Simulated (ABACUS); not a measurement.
RuW in ABACUS: the effect of functional

Crystal: RuW.

```
CELL_PARAMETERS angstrom
2.82107 0.00000 0.00000
-1.41054 2.44312 0.00000
0.00000 0.00000 4.54976
ATOMIC_POSITIONS crystal
W 0.66667 0.33333 0.00000
Ru 0.00000 0.00000 0.50000
```

The cell comes from a database or a generator and needn't be the stable form of this composition.

The cell isn't the ideal one: volume scaled by 1.06.

Alike in all runs:

| Item | Value |
| --- | --- |
| Program | ABACUS 3.10.1 |
| Task | equation of state |
| Potentials or basis | SG15 ONCV 1.2 PBE |
| Cutoff | 1143 eV |
| Density cutoff | 4572 eV |
| Basis | plane waves |
| k mesh | 8 × 8 × 4 |
| Occupations | fermi-dirac, width 0.05 eV |
| Spin | no spin polarisation |

Task: One run gave: pressure -5.0 GPa. Which functional did it use?
A. SCAN
B. LDA
C. TPSS
D. BLYP
E. AM05

Result: D.

| functional | pressure (GPa) |
| --- | --- |
| LDA | -31.1 |
| PBEsol | -22.1 |
| BLYP | -5.0 |
| AM05 | -23.1 |
| TPSS | -17.6 |
| SCAN | -27.3 |

Caveats: the potentials were made for another functional, which shifts forces and pressure.

Runs at the PBE level aren't shown here.

Wall times with 2 atoms in the input: PBEsol equation of state, 4.5 s; AM05 equation of state, 4.8 s; LDA equation of state, 4.9 s; BLYP equation of state, 4.9 s; TPSS equation of state, 12 s; SCAN equation of state, 13 s. They ran on 4 MPI ranks of AMD EPYC 9R45 (Zen 5). Each time covers all that its run computed. The hosts were shared, so the times are rough.
